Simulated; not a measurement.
# Ir: biaxial against axial strain, part 2 of 2

The task, for Ir: map the energy over biaxial and axial strain.

DFT PBEsol, scalar-relativistic, plane waves, PAW. Earlier steps stand in the parts before.

### Step 10. p = 0.080, q = 0.000

input.yaml reads:

```yaml
crystal:
  lattice:
    - [0.0, 2.073276, 1.9197]
    - [2.073276, 0.0, 1.9197]
    - [2.073276, 2.073276, 0.0]
  atoms:
    - { symbol: Ir, position: [0.0, 0.0, 0.0] }
basis:
  ecutwfc: 420
kpoints:
  mp_grid: { grid: [22, 22, 22] }
hamiltonian:
  xc: pbesol
scf:
  occupations: { method: gaussian, width: 0.15 }
output:
  forces: true
  stress: true
  eigenvalues: true
```

The log of the run, cut to the lines that bear on the results:

```text
Warning: RAYON_NUM_THREADS=1 ignored (pool sized by the plan → 1); use --threads N
[...]
Pseudopotentials: kind: paw
Pseudopotential: Ir, paw, valence charge 17, recommended cutoff 420 eV (normal), Ir.paw
Functional definition: PBEsol
[...]
Crystal: 1 atoms, lattice volume = 16.504 Å³
Basis set: ecut = 420 eV, 323 PW (Γ), exchange–correlation on 40×40×40 points (8 copies of the dense FFT grid, shifted against one another)
Bands: 13, of which v1, the nominal top of the filled ones, is band 9 counted from 1 (8 counted from 0)
Symmetry: 16 space group operations
Space group: I4/mmm (ITA 139), of the structure as read, at distance tolerance 2.5e-5 Å
k-points: 834 of 10648
[...]
SCF iter   1: F=—  HF=-11798.620073 eV  |F-HF|=—  |Δ(HF+E_count)|=         —  Δρ=7.53e-3  dr2=6.32e-3  ethr=1.77e-3  ⟨swp⟩=5.0  Hψ=52113  notcnv=0
[...]
SCF iter   6: F=-11798.618447 eV  HF=-11798.618447 eV  |F-HF|=2.73e-11  |Δ(HF+E_count)|=  2.04e-10  Δρ=5.87e-7  dr2=2.69e-11  ethr=2.49e-12  ⟨swp⟩=1.9  Hψ=33141  notcnv=0
[...]
SCF converged after 6 iterations
Free energy (F): -11798.618447 eV
[...]
E sigma→0 (E₀):  -11798.610778 eV
Entropy (-TS):   -0.015337 eV (-15.337 meV/atom)
Fermi energy:    20.984276 eV
[...]
--- Forces (eV/Å), atoms counted from 1 ---
  atom   1  Ir    -0.00000000     0.00000000    -0.00000000
[...]
--- Stress (GPa, compression-positive) ---
      -46.042817       0.000000       0.000000
        0.000000     -46.042817       0.000000
        0.000000       0.000000     -28.553423
  P = ⅓ Tr σ = -40.2130 GPa (-402.130 kbar)
--- Band table (eV; the first three rows and the last of 834) ---
  k-point 0: bands = ["-71.4551", "-28.0411", "-28.0411", "-27.9838", "11.4035", "17.7188", "17.7188", "18.4886", "19.5359", "20.5226", "35.0217", "38.9651", "38.9651"]
[...]
```

Wall time 7.8 s (1 thread of an x86-64 CPU, shared host); peak memory 0.5 GiB.

### Step 11. Point p = 0.080, q = 0.080

input.yaml: that of step 10 with these lines changed.

```diff
@@ -2,4 +2,4 @@
   lattice:
-    - [0.0, 2.073276, 1.9197]
-    - [2.073276, 0.0, 1.9197]
+    - [0.0, 2.073276, 2.073276]
+    - [2.073276, 0.0, 2.073276]
     - [2.073276, 2.073276, 0.0]
```

The log of the run, cut to the lines that bear on the results:

```text
Warning: RAYON_NUM_THREADS=1 ignored (pool sized by the plan → 1); use --threads N
[...]
[... 3 set-up lines as earlier in the session ...]
[...]
Crystal: 1 atoms, lattice volume = 17.824 Å³
Basis set: ecut = 420 eV, 339 PW (Γ), exchange–correlation on 40×40×40 points (8 copies of the dense FFT grid, shifted against one another)
Bands: 13, of which v1, the nominal top of the filled ones, is band 9 counted from 1 (8 counted from 0)
[... 1 set-up line as earlier in the session ...]
Space group: Fm-3m (ITA 225), of the structure as read, at distance tolerance 2.6e-5 Å
k-points: 328 of 10648
[...]
SCF iter   1: F=—  HF=-11798.289418 eV  |F-HF|=—  |Δ(HF+E_count)|=         —  Δρ=7.54e-3  dr2=8.30e-3  ethr=1.77e-3  ⟨swp⟩=4.9  Hψ=20811  notcnv=0
[...]
SCF iter   6: F=-11798.287082 eV  HF=-11798.287082 eV  |F-HF|=7.28e-12  |Δ(HF+E_count)|=  5.15e-10  Δρ=2.55e-7  dr2=5.64e-12  ethr=5.04e-12  ⟨swp⟩=2.0  Hψ=12925  notcnv=0
[...]
SCF converged after 6 iterations
Free energy (F): -11798.287082 eV
[...]
E sigma→0 (E₀):  -11798.278452 eV
Entropy (-TS):   -0.017261 eV (-17.261 meV/atom)
Fermi energy:    18.932580 eV
[...]
--- Forces (eV/Å), atoms counted from 1 ---
  atom   1  Ir    -0.00000000     0.00000000     0.00000000
[...]
--- Stress (GPa, compression-positive) ---
      -49.714887       0.000000       0.000000
       -0.000000     -49.714887       0.000000
        0.000000      -0.000000     -49.714887
  P = ⅓ Tr σ = -49.7149 GPa (-497.149 kbar)
--- Band table (eV; the first three rows and the last of 328) ---
  k-point 0: bands = ["-73.3475", "-29.9551", "-29.9551", "-29.9551", "10.0602", "16.2234", "16.2234", "16.2234", "18.1014", "18.1014", "32.9505", "37.2120", "37.2120"]
[...]
```

It took 3.5 s on 1 thread of an x86-64 CPU, shared host; peak memory 0.4 GiB.

### Step 12. Point p = -0.080, q = -0.040

input.yaml: that of step 11 with these lines changed.

```diff
@@ -2,5 +2,5 @@
   lattice:
-    - [0.0, 2.073276, 2.073276]
-    - [2.073276, 0.0, 2.073276]
-    - [2.073276, 2.073276, 0.0]
+    - [0.0, 1.766124, 1.842912]
+    - [1.766124, 0.0, 1.842912]
+    - [1.766124, 1.766124, 0.0]
   atoms:
```

The log of the run, cut to the lines that bear on the results:

```text
[...]
SCF converged after 6 iterations
Free energy (F): -11798.172485 eV
[...]
E sigma→0 (E₀):  -11798.168165 eV
Entropy (-TS):   -0.008639 eV (-8.639 meV/atom)
Fermi energy:    33.049149 eV
[...]
--- Forces (eV/Å), atoms counted from 1 ---
  atom   1  Ir     0.00000000     0.00000000     0.00000000
[...]
--- Stress (GPa, compression-positive) ---
      137.642643       0.000000       0.000000
        0.000000     137.642643       0.000000
        0.000000       0.000000     108.846291
  P = ⅓ Tr σ = 128.0439 GPa (1280.439 kbar)
--- Band table (eV; the first three rows and the last of 834) ---
  k-point 0: bands = ["-60.5268", "-16.7120", "-16.6590", "-16.6590", "19.5899", "27.2682", "28.0117", "28.0117", "30.9476", "31.9970", "45.8254", "51.3843", "53.1181"]
[...]
```

It took 6.6 s on 1 thread of an x86-64 CPU, shared host; peak memory 0.47 GiB.

### Step 13. At p = -0.080, q = 0.040

input.yaml: that of step 12 with these lines changed.

```diff
@@ -2,4 +2,4 @@
   lattice:
-    - [0.0, 1.766124, 1.842912]
-    - [1.766124, 0.0, 1.842912]
+    - [0.0, 1.766124, 1.996488]
+    - [1.766124, 0.0, 1.996488]
     - [1.766124, 1.766124, 0.0]
```

The log of the run, cut to the lines that bear on the results:

```text
Warning: RAYON_NUM_THREADS=1 ignored (pool sized by the plan → 1); use --threads N
[...]
[... 3 set-up lines as earlier in the session ...]
[...]
Crystal: 1 atoms, lattice volume = 12.455 Å³
Basis set: ecut = 420 eV, 255 PW (Γ), exchange–correlation on 36×36×36 points (8 copies of the dense FFT grid, shifted against one another)
Bands: 13, of which v1, the nominal top of the filled ones, is band 9 counted from 1 (8 counted from 0)
[... 2 set-up lines as earlier in the session ...]
k-points: 834 of 10648
[...]
SCF iter   1: F=—  HF=-11798.544213 eV  |F-HF|=—  |Δ(HF+E_count)|=         —  Δρ=6.12e-3  dr2=1.79e-3  ethr=1.77e-3  ⟨swp⟩=5.0  Hψ=53538  notcnv=0
[...]
SCF iter   6: F=-11798.543215 eV  HF=-11798.543215 eV  |F-HF|=5.46e-12  |Δ(HF+E_count)|=  1.04e-10  Δρ=5.16e-7  dr2=6.28e-12  ethr=1.17e-11  ⟨swp⟩=2.2  Hψ=34914  notcnv=0
[...]
SCF converged after 6 iterations
Free energy (F): -11798.543215 eV
[...]
E sigma→0 (E₀):  -11798.538790 eV
Entropy (-TS):   -0.008850 eV (-8.850 meV/atom)
Fermi energy:    29.996481 eV
[...]
--- Forces (eV/Å), atoms counted from 1 ---
  atom   1  Ir     0.00000000     0.00000000     0.00000000
[...]
--- Stress (GPa, compression-positive) ---
       90.316262       0.000000       0.000000
        0.000000      90.316262       0.000000
        0.000000       0.000000      22.979306
  P = ⅓ Tr σ = 67.8706 GPa (678.706 kbar)
--- Band table (eV; the first three rows and the last of 834) ---
  k-point 0: bands = ["-63.2380", "-19.6185", "-19.4761", "-19.4761", "17.4734", "24.0689", "26.1143", "26.1143", "27.1261", "29.9001", "43.4210", "46.7125", "50.9355"]
[...]
```

Wall time 6.6 s (1 thread of an x86-64 CPU, shared host); peak memory 0.47 GiB.

### Step 14. p = -0.040, q = -0.080

input.yaml: that of step 13 with these lines changed.

```diff
@@ -2,5 +2,5 @@
   lattice:
-    - [0.0, 1.766124, 1.996488]
-    - [1.766124, 0.0, 1.996488]
-    - [1.766124, 1.766124, 0.0]
+    - [0.0, 1.842912, 1.766124]
+    - [1.842912, 0.0, 1.766124]
+    - [1.842912, 1.842912, 0.0]
   atoms:
```

The log of the run, cut to the lines that bear on the results:

```text
[...]
SCF converged after 6 iterations
Free energy (F): -11798.513750 eV
[...]
E sigma→0 (E₀):  -11798.509174 eV
Entropy (-TS):   -0.009150 eV (-9.150 meV/atom)
Fermi energy:    31.403192 eV
[...]
--- Forces (eV/Å), atoms counted from 1 ---
  atom   1  Ir     0.00000000     0.00000000     0.00000000
[...]
--- Stress (GPa, compression-positive) ---
       83.079059       0.000000       0.000000
        0.000000      83.079059       0.000000
        0.000000       0.000000     107.037849
  P = ⅓ Tr σ = 91.0653 GPa (910.653 kbar)
--- Band table (eV; the first three rows and the last of 834) ---
  k-point 0: bands = ["-62.0023", "-18.2475", "-18.2475", "-18.2037", "18.4339", "26.2260", "26.2260", "26.8898", "29.4617", "30.3774", "44.3989", "50.2641", "50.2641"]
[...]
```

Run time: 6.8 s. Hardware: 1 thread of an x86-64 CPU, shared host; peak memory 0.47 GiB.

### Step 15. p = -0.040, q = 0.000

input.yaml: that of step 14 with these lines changed.

```diff
@@ -2,4 +2,4 @@
   lattice:
-    - [0.0, 1.842912, 1.766124]
-    - [1.842912, 0.0, 1.766124]
+    - [0.0, 1.842912, 1.9197]
+    - [1.842912, 0.0, 1.9197]
     - [1.842912, 1.842912, 0.0]
```

The log of the run, cut to the lines that bear on the results:

```text
[...]
SCF converged after 6 iterations
Free energy (F): -11798.912721 eV
[...]
E sigma→0 (E₀):  -11798.907428 eV
Entropy (-TS):   -0.010586 eV (-10.586 meV/atom)
Fermi energy:    28.368312 eV
[...]
--- Forces (eV/Å), atoms counted from 1 ---
  atom   1  Ir     0.00000000     0.00000000     0.00000000
[...]
--- Stress (GPa, compression-positive) ---
       41.941307       0.000000       0.000000
        0.000000      41.941307       0.000000
        0.000000       0.000000      22.174795
  P = ⅓ Tr σ = 35.3525 GPa (353.525 kbar)
--- Band table (eV; the first three rows and the last of 834) ---
  k-point 0: bands = ["-64.7456", "-21.1301", "-21.0879", "-21.0879", "16.3342", "23.5881", "24.1992", "24.1992", "26.6398", "27.4706", "41.7191", "46.7292", "48.1423"]
[...]
```

Wall time 7.1 s (1 thread of an x86-64 CPU, shared host); peak memory 0.47 GiB.

### Step 16. Results of the scan

Energy above the undisturbed cell in meV/atom; points alike by symmetry are filled in, and a dash was not computed:

| p \ q | -0.080 | -0.040 | 0.000 | 0.040 | 0.080 |
| --- | --- | --- | --- | --- | --- |
| -0.080 | 1278.8 | 863.6 | 614.3 | 492.9 | 466.0 |
| -0.040 | 522.3 | – | 123.4 | – | – |
| 0.000 | 191.6 | – | 0.0 | – | 165.6 |
| 0.040 | – | – | – | – | – |
| 0.080 | 314.9 | – | 417.7 | – | 749.0 |

Pressure in GPa:

| p \ q | -0.080 | -0.040 | 0.000 | 0.040 | 0.080 |
| --- | --- | --- | --- | --- | --- |
| -0.080 | 171.2 | 128.0 | 94.2 | 67.9 | 47.5 |
| -0.040 | 91.1 | – | 35.4 | – | – |
| 0.000 | 37.5 | – | -2.6 | – | -24.9 |
| 0.040 | – | – | – | – | – |
| 0.080 | -20.3 | – | -40.2 | – | -49.7 |

### Step 17. What came out

What follows sums up all 2 parts.

```
                         quantity                                         value
                    highest point  1278.8 meV/atom at (p, q) = (-0.080, -0.080)
lowest point away from the origin             123.4 meV/atom at (-0.040, 0.000)
```

No computed point lies below the origin. At |p| = |q| = 0.080, points where p and q have the same sign cost 1013.9 meV/atom on average, those of opposite sign 390.5: stretching in the plane is cheaper with a contraction along z. The runs treat Ir without spin-orbit coupling.
